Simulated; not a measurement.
# GaN: field gradients as cell or settings change

Aim: how the field gradients at the nuclei of GaN answer to changes of the structure. The cell is a structure deposited in the COD.

Program: an electronic-structure code. Level of theory: DFT, PBE, plane-wave PAW, default files, scalar-relativistic. These are calculated values, not measurements.

1 further run of the same task is left out (it didn't finish).

**1. The structure to begin with**

The structure is cubic, space group Fm-3m (No. 225). Conventional cell: a = 3.985 Å, b = 3.985 Å, c = 3.985 Å, α = 90.00°, β = 90.00°, γ = 90.00°. Ga (site symmetry m-3m) has 6 N at 1.99 Å as nearest neighbours. N (site symmetry m-3m) is surrounded by 6 Ga at 1.99 Å.

As a file:

```cif
data_structure
_symmetry_space_group_name_H-M 'P 1'
_symmetry_Int_Tables_number 1
_cell_length_a 2.8178
_cell_length_b 2.8178
_cell_length_c 2.8178
_cell_angle_alpha 60.000
_cell_angle_beta 60.000
_cell_angle_gamma 60.000
_cell_volume 15.82
loop_
_atom_site_label
_atom_site_type_symbol
_atom_site_fract_x
_atom_site_fract_y
_atom_site_fract_z
_atom_site_occupancy
Ga1 Ga 0.50000 0.50000 0.50000 1
N1 N 0.00000 0.00000 0.00000 1
```

**2. Single point at the given positions**

input.yaml

```yaml
crystal:
  lattice:
    - [0.0, 1.9925, 1.9925]
    - [1.9925, 0.0, 1.9925]
    - [1.9925, 1.9925, 0.0]
  atoms:
    - { symbol: Ga, position: [0.5, 0.5, 0.5] }
    - { symbol: "N", position: [0.0, 0.0, 0.0] }
kpoints:
  mp_grid: { grid: [13, 13, 13] }
scf:
  occupations: { method: fermi_dirac, width: 0.02 }
hamiltonian:
  xc: pbe
  pseudopotentials: { kind: paw }
output:
  forces: true
  stress: true
  populations: true
  efg:
    quadrupole_moments_barn: { Ga: 0.107, "N": 0.02044 }
    contact_densities: true
  write_density: true
  write_potential: true
  elf: true
  volumetric_format: npy
```

Launch:

```console
dft run input.yaml --threads 1 --pin off --max-ram 3072MiB --backend cpu --events-out ev --progress --plain --runs-dir out
```

Output (excerpt; [...] marks lines left out):

```text
Warning: RAYON_NUM_THREADS=1 ignored (pool sized by the plan → 1); use --threads N
[...]
Pseudopotentials: kind: paw
Pseudopotential: Ga, paw, valence charge 13, recommended cutoff 420 eV (normal), Ga.paw
Pseudopotential: N, paw, valence charge 5, recommended cutoff 420 eV (normal), N.paw
Functional definition: PBE
[...]
Crystal: 2 atoms, lattice volume = 15.821 Å³
Basis set: ecut = 420 eV, 331 PW (Γ), exchange–correlation on 40×40×40 points (8 copies of the dense FFT grid, shifted against one another)
Bands: 13, of which v1, the nominal top of the filled ones, is band 9 counted from 1 (8 counted from 0)
Symmetry: 48 space group operations
Space group: Fm-3m (ITA 225), of the structure as read, at distance tolerance 2.5e-5 Å
k-points: 84 of 2197
[...]
SCF iter   1: F=—  HF=-4166.317752 eV  |F-HF|=—  |Δ(HF+E_count)|=         —  Δρ=3.36e-3  dr2=1.28e-3  ethr=1.77e-3  ⟨swp⟩=4.6  Hψ=5641  notcnv=0
[...]
SCF iter   6: F=-4166.317414 eV  HF=-4166.317414 eV  |F-HF|=1.27e-10  |Δ(HF+E_count)|=   2.28e-8  Δρ=3.08e-6  dr2=1.02e-9  ethr=3.21e-10  ⟨swp⟩=4.6  Hψ=5689  notcnv=0
[...]
SCF converged after 6 iterations
Free energy (F): -4166.317414 eV
[...]
E sigma→0 (E₀):  -4166.317414 eV
Fermi energy:    17.568864 eV
[...]
--- Forces (eV/Å), atoms counted from 1 ---
  atom   1  Ga     0.00000000    -0.00000000    -0.00000000
  atom   2  N     -0.00000000     0.00000000     0.00000000
[...]
--- Stress (GPa, compression-positive) ---
       69.108856      -0.000000      -0.000000
        0.000000      69.108856      -0.000000
        0.000000       0.000000      69.108856
  P = ⅓ Tr σ = 69.1089 GPa (691.089 kbar)
--- PAW observables at the nuclei: V_zz in 10²¹ V/m², potentials from the cell's mean, atoms counted from 1 ---
  atom   1  Ga V_zz =    +0.000000   η = 0.0000   by run symmetry: forbidden   C_q = +0.0000 MHz
            electrostatic potential = -4141.822173 V   contact ρ = 187389.152039 e/Å³
  atom   2  N  V_zz =    +0.000000   η = 0.0000   by run symmetry: forbidden   C_q = +0.0000 MHz
            electrostatic potential = -526.086363 V   contact ρ = 1413.813319 e/Å³
--- Band table (eV; the first three rows and the last of 84) ---
  k-point 0: bands = ["-2.6375", "2.4922", "2.4922", "2.4922", "2.6412", "2.6412", "15.8418", "15.8418", "15.8418", "21.0305", "32.2451", "32.2451", "32.2451"]
[...]
--- Löwdin populations: 2 sites ---
  site symbol       q [e]
     0     Ga     12.1286
     1      N      5.8218
  spilling = 0.002758 (of n_electrons = 18.000000)
```

Wall time 1.6 s (1 thread of Intel Xeon 6975P-C (Granite Rapids), shared host); peak memory 0.37 GiB.

State: gap on the mesh 1.93 eV, largest force 0.000 eV/Å, pressure 69.1 GPa.

The printed gradients, by site:

```tsv
site	atoms	first shell	V_zz (10²¹ V/m²)	η	C_Q (MHz)
Ga	1	6 N at 1.99 Å	0.00	–	0 (⁷¹Ga)
N	2	6 Ga at 1.99 Å	0.00	–	0 (¹⁴N)
```

V_zz is the principal component of the electric field gradient with the largest magnitude, η = (V_xx − V_yy)/V_zz and C_Q = eQV_zz/h. Quadrupole moments are those of Pyykkö's year-2017 table.

The maps below are laid out on this run's own conventional cell (a, b, c = 3.985, 3.985, 3.985 Å).

Density in a lattice plane of the grid's cell (edges 3.98 and 3.98 Å, at 0.000 of the third edge), which holds Ga and N.

Ten even steps from ' ' (0.25 e/Å³) to '@' (43.50 e/Å³):
```
                    ::++##++::                  
                      ..::..                    
                                                
                                                
                                                
                                                
                                                
::..                                          ..
##++::                                      ::++
@@%%--..                                  ..--%%
##++::                                      ::++
::..                                          ..
                                                
                                                
                                                
                                                
                                                
                      ..::..                    
                    ::++##++::                  
                  ..--%%@@%%--..                
```
Columns run along the first of these edges and rows up along the second, over one cell in 24 and 20 even steps from the bottom left corner. Atoms in the plane (fractional): Ga at (0.00, 0.50), Ga at (0.50, 0.00), N at (0.00, 0.00), N at (0.50, 0.50).

ELF in the same plane.

Values, 12 rows by 12 columns:
```
0.49 0.71 0.77 0.37 0.17 0.08 0.03 0.06 0.18 0.37 0.77 0.71
0.80 0.77 0.58 0.25 0.16 0.17 0.15 0.18 0.17 0.25 0.58 0.77
0.41 0.37 0.25 0.16 0.25 0.37 0.41 0.37 0.25 0.16 0.25 0.37
0.15 0.17 0.16 0.25 0.58 0.77 0.80 0.77 0.58 0.25 0.17 0.18
0.03 0.08 0.17 0.37 0.77 0.71 0.49 0.71 0.77 0.37 0.18 0.06
0.28 0.03 0.15 0.41 0.80 0.49 0.01 0.49 0.80 0.41 0.15 0.03
0.03 0.06 0.18 0.37 0.77 0.71 0.49 0.71 0.77 0.37 0.17 0.08
0.15 0.18 0.17 0.25 0.58 0.77 0.80 0.77 0.58 0.25 0.16 0.17
0.41 0.37 0.25 0.16 0.25 0.37 0.41 0.37 0.25 0.16 0.25 0.37
0.80 0.77 0.58 0.25 0.17 0.18 0.15 0.17 0.16 0.25 0.58 0.77
0.49 0.71 0.77 0.37 0.18 0.06 0.03 0.08 0.17 0.37 0.77 0.71
0.01 0.49 0.80 0.41 0.15 0.03 0.28 0.03 0.15 0.41 0.80 0.49
```
Columns run along the first of these edges and rows up along the second, over one cell in 12 and 12 even steps from the bottom left corner. Atoms in the plane (fractional): Ga at (0.00, 0.50), Ga at (0.50, 0.00), N at (0.00, 0.00), N at (0.50, 0.50).

Both are smooth fields of the valence electrons: close to the nuclei they are not physical.

Outside the cores ELF peaks at 0.81 in the shell around N, 0.7 Å from N.

**3. Volume scaled by 0.94, ions relaxed**

Changes to input.yaml since step 2:

```diff
@@ -2,5 +2,5 @@
   lattice:
-    - [0.0, 1.9925, 1.9925]
-    - [1.9925, 0.0, 1.9925]
-    - [1.9925, 1.9925, 0.0]
+    - [0.0, 1.9518253216, 1.9518253216]
+    - [1.9518253216, 0.0, 1.9518253216]
+    - [1.9518253216, 1.9518253216, 0.0]
   atoms:
@@ -22,5 +22,4 @@
     contact_densities: true
-  write_density: true
-  write_potential: true
-  elf: true
-  volumetric_format: npy
+relax:
+  f_tol: 0.02
+  max_steps: 60
```

Launch:

```console
dft run input.yaml --threads 1 --pin off --max-ram 3072MiB --backend cpu --events-out ev --progress --plain --runs-dir out
```

Output:

```text
Warning: output.stress: scf.convergence.dr2_threshold = 1e-7 eV (the SCF's general default) is looser than the 2e-10 eV advised for a printed stress (1e-10 eV for each atom of the cell: 2). What an SCF threshold leaves in a stress goes as its square root, and in the free energy as the threshold itself, and one threshold admits the most on a small cell: of the crystals measured, under no hybrid functional and no lock of the moments, on runs that ended without the residual-converged pass, on stresses that held no estimate of that error, the worst erred by over 100 MPa in a component at 1e-7 eV an atom and by under 5 at 1e-10. Every solve of this run answers to scf.convergence.dr2_threshold, and the tensor of one is reported: a single SCF on the reported geometry and on this run's grids (its basis.xc_grid and basis.ecutrho_ratio typed), with scf.convergence.dr2_threshold at 2e-10 eV or tighter, prints it and tightens no other solve. Else set scf.convergence.dr2_threshold to 2e-10 eV or tighter. The threshold is an SCF's pass mark: one that does not reach it within its budget of iterations ends unconverged, or closes short of it on a stop that the run arms, and scf.convergence.dr2_threshold's page says what that costs each kind of run
Warning: RAYON_NUM_THREADS=1 ignored (pool sized by the plan → 1); use --threads N
Engine: dft, x86_64-unknown-linux-gnu
[... 4 set-up lines as earlier in the session ...]
  parameter kappa = 0.804
  parameter beta = 0.06672455060314922
  exchange = pbe_x(kappa = kappa, mu = beta*pi^2/3)
  correlation = pbe_c(beta = beta)
Crystal: 2 atoms, lattice volume = 14.871 Å³
Basis set: ecut = 420 eV, 283 PW (Γ), exchange–correlation on 40×40×40 points (8 copies of the dense FFT grid, shifted against one another)
Bands: 13, of which v1, the nominal top of the filled ones, is band 9 counted from 1 (8 counted from 0)
[... 2 set-up lines as earlier in the session ...]
k-points: 84 of 2197
Non-local potential: Ga, projectors of the file, l = 0: 2, l = 1: 2, l = 2: 3, l = 3: 1
Non-local potential: N, projectors of the file, l = 0: 2, l = 1: 2, l = 2: 1
PAW form: soft (Blöchl's): semilocal exchange-correlation on the pseudo side does not see the compensation charge
PAW one-centre angular grid: Ga, 590 points (default); XC on 64 Gauss nodes
PAW one-centre angular grid: N, 110 points (default); XC on 64 Gauss nodes
Initial density: superposition of atomic densities (neutral atoms: chi_scale 0, normalization atom), corrected by the library's trained network
Initial wavefunctions: pseudopotential atomic-orbital guess
Functional: x = pbe(κ = 0.804, μ = 0.2195149727645171), c = pbe(β = 0.06672455060314922)
SCF iter   1: F=—  HF=-4165.812441 eV  |F-HF|=—  |Δ(HF+E_count)|=         —  Δρ=4.08e-3  dr2=1.66e-3  ethr=1.77e-3  ⟨swp⟩=4.9  Hψ=5784  notcnv=0
preconditioner: auto → none  [insulator: Δε(μ)=2.367 eV  Ē_g=21.713 eV  σ=0.020 eV  W_gap=1.00  n_scr=8 (ndim 8)  ℏωp=40.9 eV  f_vac=0.000  D(μ)=0.00/eV (n_scr^D=0)  ε∞_Penn≈4.5]
SCF iter   2: F=—  HF=-4165.812012 eV  |F-HF|=—  |Δ(HF+E_count)|=   4.29e-4  Δρ=1.12e-3  dr2=6.04e-5  ethr=9.24e-6  ⟨swp⟩=2.5  Hψ=2817  notcnv=0
SCF iter   3: F=—  HF=-4165.812058 eV  |F-HF|=—  |Δ(HF+E_count)|=   4.55e-5  Δρ=5.36e-4  dr2=1.34e-5  ethr=3.36e-7  ⟨swp⟩=2.3  Hψ=1849  notcnv=0
SCF iter   4: F=—  HF=-4165.812076 eV  |F-HF|=—  |Δ(HF+E_count)|=   1.79e-5  Δρ=8.56e-5  dr2=8.10e-7  ethr=7.44e-8  ⟨swp⟩=2.5  Hψ=1855  notcnv=0
iter 5 did not close the SCF: its close was put off for the readings that it lacked (scf_convergence_deferred on its scf_iter line)
SCF iter   5: F=-4165.812075 eV  HF=-4165.812075 eV  |F-HF|=2.69e-8  |Δ(HF+E_count)|=   3.22e-7  Δρ=2.39e-5  dr2=3.56e-8  ethr=4.50e-9  ⟨swp⟩=2.0  Hψ=1764  notcnv=0
SCF iter   6: F=-4165.812075 eV  HF=-4165.812075 eV  |F-HF|=8.76e-10  |Δ(HF+E_count)|=   3.71e-8  Δρ=3.44e-6  dr2=9.27e-10  ethr=1.98e-10  ⟨swp⟩=2.6  Hψ=3961  notcnv=0
SCF 1 converged in 6 iterations: F = -4165.812075 eV  dr2 = 9.27e-10
relax step   1: F+E_penalty+E_count = -4165.81207528 eV  Δ(F+E_penalty+E_count) = +0.000e0 eV  max|allowed force component| = 1.519e-29 eV/Å  Δτ_max = 0.0000 Å  (6 SCF iters, accepted)
NSCF: frozen V_eff on 84 k-points
the band table was solved once a step of the walk had ended and its energy, with any forces and stress, was formed, with the checks that follow a solve (5851 applications of the Hamiltonian). They found nothing against the state; the energy, forces and stress were not computed again (output.eigenvalues in the input reference)
SCF converged after 6 iterations
Free energy (F): -4165.812075 eV
Harris-Foulkes:  -4165.812075 eV  (|F-HF|=8.76e-10)
Internal energy: -4165.812075 eV  (E = F + TS)
E sigma→0 (E₀):  -4165.812075 eV
Fermi energy:    19.150543 eV
--- Per-component energies (eV) ---
  E_band       = 124.449695
  E_kinetic    = 261.218097
  E_local      = -1461.872000  (includes V_loc(G=0)·N_el)
  E_nonlocal   = 479.559450
  E_hartree    = 714.482453
  E_xc         = -132.913198
  E_vxc        = -139.875759  (∫ρ·V_xc dr)
  E_paw        = -2124.492356  (= ΣΔE_a)
  E_vpaw       = -443.544733  (= ΣTr[D̂ρ^β])
  E_aug_tail   = 0.000292  (compensation charges beyond the density's cutoff)
  E_ewald      = -1901.794813
  E_smearing   = -0.000000  (= −TS)
  E_closure    = 0.000000  (closes the sum)
  Σ components = -4165.812075   (vs F -4165.812075, Δ=0.00e0)
--- Forces (eV/Å), atoms counted from 1 ---
  atom   1  Ga     0.00000000     0.00000000     0.00000000
  atom   2  N     -0.00000000     0.00000000     0.00000000
  max |Σ_I F_I| component: 2.64e-29 eV/Å
--- Stress (GPa, compression-positive) ---
      103.108980       0.000000       0.000000
        0.000000     103.108980       0.000000
       -0.000000      -0.000000     103.108980
  P = ⅓ Tr σ = 103.1090 GPa (1031.090 kbar)
--- PAW observables at the nuclei: V_zz in 10²¹ V/m², potentials from the cell's mean, atoms counted from 1 ---
  atom   1  Ga V_zz =    +0.000000   η = 0.0000   by run symmetry: forbidden   C_q = +0.0000 MHz
            electrostatic potential = -4143.451281 V   contact ρ = 187389.337451 e/Å³
  atom   2  N  V_zz =    -0.000000   η = 0.0000   by run symmetry: forbidden   C_q = -0.0000 MHz
            electrostatic potential = -527.739661 V   contact ρ = 1413.447492 e/Å³
--- Band table (eV; the first three rows and the last of 84) ---
  k-point 0: bands = ["-2.0595", "3.7657", "3.7657", "3.7657", "3.9402", "3.9402", "17.0772", "17.0772", "17.0772", "23.2346", "33.9694", "33.9694", "33.9694"]
  k-point 1: bands = ["-1.9146", "3.7521", "3.7769", "3.7769", "3.9205", "3.9205", "16.4318", "17.1110", "17.1110", "23.7028", "31.9820", "33.8688", "33.8688"]
  k-point 2: bands = ["-1.4862", "3.7126", "3.7646", "3.7646", "3.9107", "3.9107", "14.9249", "17.2089", "17.2089", "24.5848", "30.1922", "33.0074", "33.0074"]
  k-point 83: bands = ["1.1882", "3.6476", "3.6861", "3.7748", "4.2789", "6.9787", "10.7652", "11.4603", "13.0357", "25.0942", "29.3336", "29.4559", "31.0067"]
--- Relaxed structure (1 steps of the walk, 1 accepted, 0 SCFs on fresh bases) ---
  F+E_penalty+E_count = -4165.81207528 eV   max|allowed force component| = 1.519e-29 eV/Å
  atoms:
    - { symbol: Ga, position: [0.5, 0.5, 0.5] }
    - { symbol: N, position: [0.0, 0.0, 0.0] }
--- Löwdin populations: 2 sites ---
  site symbol       q [e]
     0     Ga     12.1054
     1      N      5.8420
  spilling = 0.002924 (of n_electrons = 18.000000)
```

Wall time 2.6 s (1 thread of Intel Xeon 6975P-C (Granite Rapids), shared host); peak memory 0.38 GiB.

No atom moved: the forces were under the tolerance from the start.

At the end: gap on the mesh 2.39 eV, largest force 0.000 eV/Å, pressure 103.1 GPa.

Against step 2 (V_zz in 10²¹ V/m²):

```
site  atoms  V_zz, PBE  V_zz, V × 0.94  η, PBE  η, V × 0.94
  Ga      1       0.00            0.00       –            –
   N      2       0.00            0.00       –            –
```

**4. Volume scaled by 0.96, ions relaxed**

Changes to input.yaml since step 3:

```diff
@@ -2,5 +2,5 @@
   lattice:
-    - [0.0, 1.9518253216, 1.9518253216]
-    - [1.9518253216, 0.0, 1.9518253216]
-    - [1.9518253216, 1.9518253216, 0.0]
+    - [0.0, 1.9655710232, 1.9655710232]
+    - [1.9655710232, 0.0, 1.9655710232]
+    - [1.9655710232, 1.9655710232, 0.0]
   atoms:
```

Launch:

```console
dft run input.yaml --threads 1 --pin off --max-ram 3072MiB --backend cpu --events-out ev --progress --plain --runs-dir out
```

Output (excerpt; [...] marks lines left out):

```text
Warning: output.stress: scf.convergence.dr2_threshold = 1e-7 eV (the SCF's general default) is looser than the 2e-10 eV advised for a printed stress (1e-10 eV for each atom of the cell: 2). What an SCF threshold leaves in a stress goes as its square root, and in the free energy as the [...]
Warning: RAYON_NUM_THREADS=1 ignored (pool sized by the plan → 1); use --threads N
[...]
[... 4 set-up lines as earlier in the session ...]
[...]
Crystal: 2 atoms, lattice volume = 15.188 Å³
Basis set: ecut = 420 eV, 307 PW (Γ), exchange–correlation on 40×40×40 points (8 copies of the dense FFT grid, shifted against one another)
Bands: 13, of which v1, the nominal top of the filled ones, is band 9 counted from 1 (8 counted from 0)
[... 2 set-up lines as earlier in the session ...]
k-points: 84 of 2197
[...]
        0.000000       0.000000      90.676302
  P = ⅓ Tr σ = 90.6763 GPa (906.763 kbar)
--- PAW observables at the nuclei: V_zz in 10²¹ V/m², potentials from the cell's mean, atoms counted from 1 ---
  atom   1  Ga V_zz =    -0.000000   η = 0.0000   by run symmetry: forbidden   C_q = -0.0000 MHz
            electrostatic potential = -4142.890321 V   contact ρ = 187389.233078 e/Å³
  atom   2  N  V_zz =    +0.000000   η = 0.0000   by run symmetry: forbidden   C_q = +0.0000 MHz
            electrostatic potential = -527.163625 V   contact ρ = 1413.564654 e/Å³
--- Band table (eV; the first three rows and the last of 84) ---
  k-point 0: bands = ["-2.2600", "3.3267", "3.3267", "3.3267", "3.4921", "3.4921", "16.6492", "16.6492", "16.6492", "22.4703", "33.3726", "33.3726", "33.3726"]
[...]
--- Relaxed structure (1 steps of the walk, 1 accepted, 0 SCFs on fresh bases) ---
  F+E_penalty+E_count = -4166.00322860 eV   max|allowed force component| = 3.918e-29 eV/Å
  atoms:
    - { symbol: Ga, position: [0.49999999999999994, 0.49999999999999994, 0.49999999999999994] }
    - { symbol: N, position: [0.0, 0.0, 0.0] }
--- Löwdin populations: 2 sites ---
  site symbol       q [e]
     0     Ga     12.1134
     1      N      5.8350
  spilling = 0.002866 (of n_electrons = 18.000000)
```

Run time: 2.8 s. Hardware: 1 thread of Intel Xeon 6975P-C (Granite Rapids), shared host; peak memory 0.37 GiB.

No atom moved: the forces were under the tolerance from the start.

The run ends with gap on the mesh 2.23 eV, largest force 0.000 eV/Å, pressure 90.7 GPa.

What changed since step 2 (V_zz in 10²¹ V/m²):

```
site  atoms  V_zz, PBE  V_zz, V × 0.96  η, PBE  η, V × 0.96
  Ga      1       0.00            0.00       –            –
   N      2       0.00            0.00       –            –
```

**5. Volume scaled by 0.98, ions relaxed**

Changes to input.yaml since step 4:

```diff
@@ -2,5 +2,5 @@
   lattice:
-    - [0.0, 1.9655710232, 1.9655710232]
-    - [1.9655710232, 0.0, 1.9655710232]
-    - [1.9655710232, 1.9655710232, 0.0]
+    - [0.0, 1.9791271138, 1.9791271138]
+    - [1.9791271138, 0.0, 1.9791271138]
+    - [1.9791271138, 1.9791271138, 0.0]
   atoms:
```

Launch:

```console
dft run input.yaml --threads 1 --pin off --max-ram 3072MiB --backend cpu --events-out ev --progress --plain --runs-dir out
```

Output (excerpt; [...] marks lines left out):

```text
Warning: output.stress: scf.convergence.dr2_threshold = 1e-7 eV (the SCF's general default) is looser than the 2e-10 eV advised for a printed stress (1e-10 eV for each atom of the cell: 2). What an SCF threshold leaves in a stress goes as its square root, and in the free energy as the [...]
Warning: RAYON_NUM_THREADS=1 ignored (pool sized by the plan → 1); use --threads N
[...]
[... 4 set-up lines as earlier in the session ...]
[...]
Crystal: 2 atoms, lattice volume = 15.504 Å³
Basis set: ecut = 420 eV, 307 PW (Γ), exchange–correlation on 40×40×40 points (8 copies of the dense FFT grid, shifted against one another)
Bands: 13, of which v1, the nominal top of the filled ones, is band 9 counted from 1 (8 counted from 0)
[... 2 set-up lines as earlier in the session ...]
k-points: 84 of 2197
[...]
       -0.000000      79.382851       0.000000
       -0.000000       0.000000      79.382851
  P = ⅓ Tr σ = 79.3829 GPa (793.829 kbar)
--- PAW observables at the nuclei: V_zz in 10²¹ V/m², potentials from the cell's mean, atoms counted from 1 ---
  atom   1  Ga V_zz =    -0.000000   η = 0.0000   by run symmetry: forbidden   C_q = -0.0000 MHz
            electrostatic potential = -4142.345886 V   contact ρ = 187389.171885 e/Å³
  atom   2  N  V_zz =    +0.000000   η = 0.0000   by run symmetry: forbidden   C_q = +0.0000 MHz
            electrostatic potential = -526.613854 V   contact ρ = 1413.686963 e/Å³
--- Band table (eV; the first three rows and the last of 84) ---
  k-point 0: bands = ["-2.4523", "2.9026", "2.9026", "2.9026", "3.0595", "3.0595", "16.2385", "16.2385", "16.2385", "21.7362", "32.7990", "32.7990", "32.7990"]
[...]
--- Relaxed structure (1 steps of the walk, 1 accepted, 0 SCFs on fresh bases) ---
  F+E_penalty+E_count = -4166.17093130 eV   max|allowed force component| = 1.052e-29 eV/Å
  atoms:
    - { symbol: Ga, position: [0.5, 0.5, 0.5] }
    - { symbol: N, position: [0.0, 0.0, 0.0] }
--- Löwdin populations: 2 sites ---
  site symbol       q [e]
     0     Ga     12.1211
     1      N      5.8283
  spilling = 0.002811 (of n_electrons = 18.000000)
```

It took 2.2 s on 1 thread of Intel Xeon 6975P-C (Granite Rapids), shared host; peak memory 0.37 GiB.

No atom moved: the forces were under the tolerance from the start.

The run ends with gap on the mesh 2.08 eV, largest force 0.000 eV/Å, pressure 79.4 GPa.

Against step 2 (V_zz in 10²¹ V/m²):

```
site  atoms  V_zz, PBE  V_zz, V × 0.98  η, PBE  η, V × 0.98
  Ga      1       0.00            0.00       –            –
   N      2       0.00            0.00       –            –
```

[end of part 1 of 2]
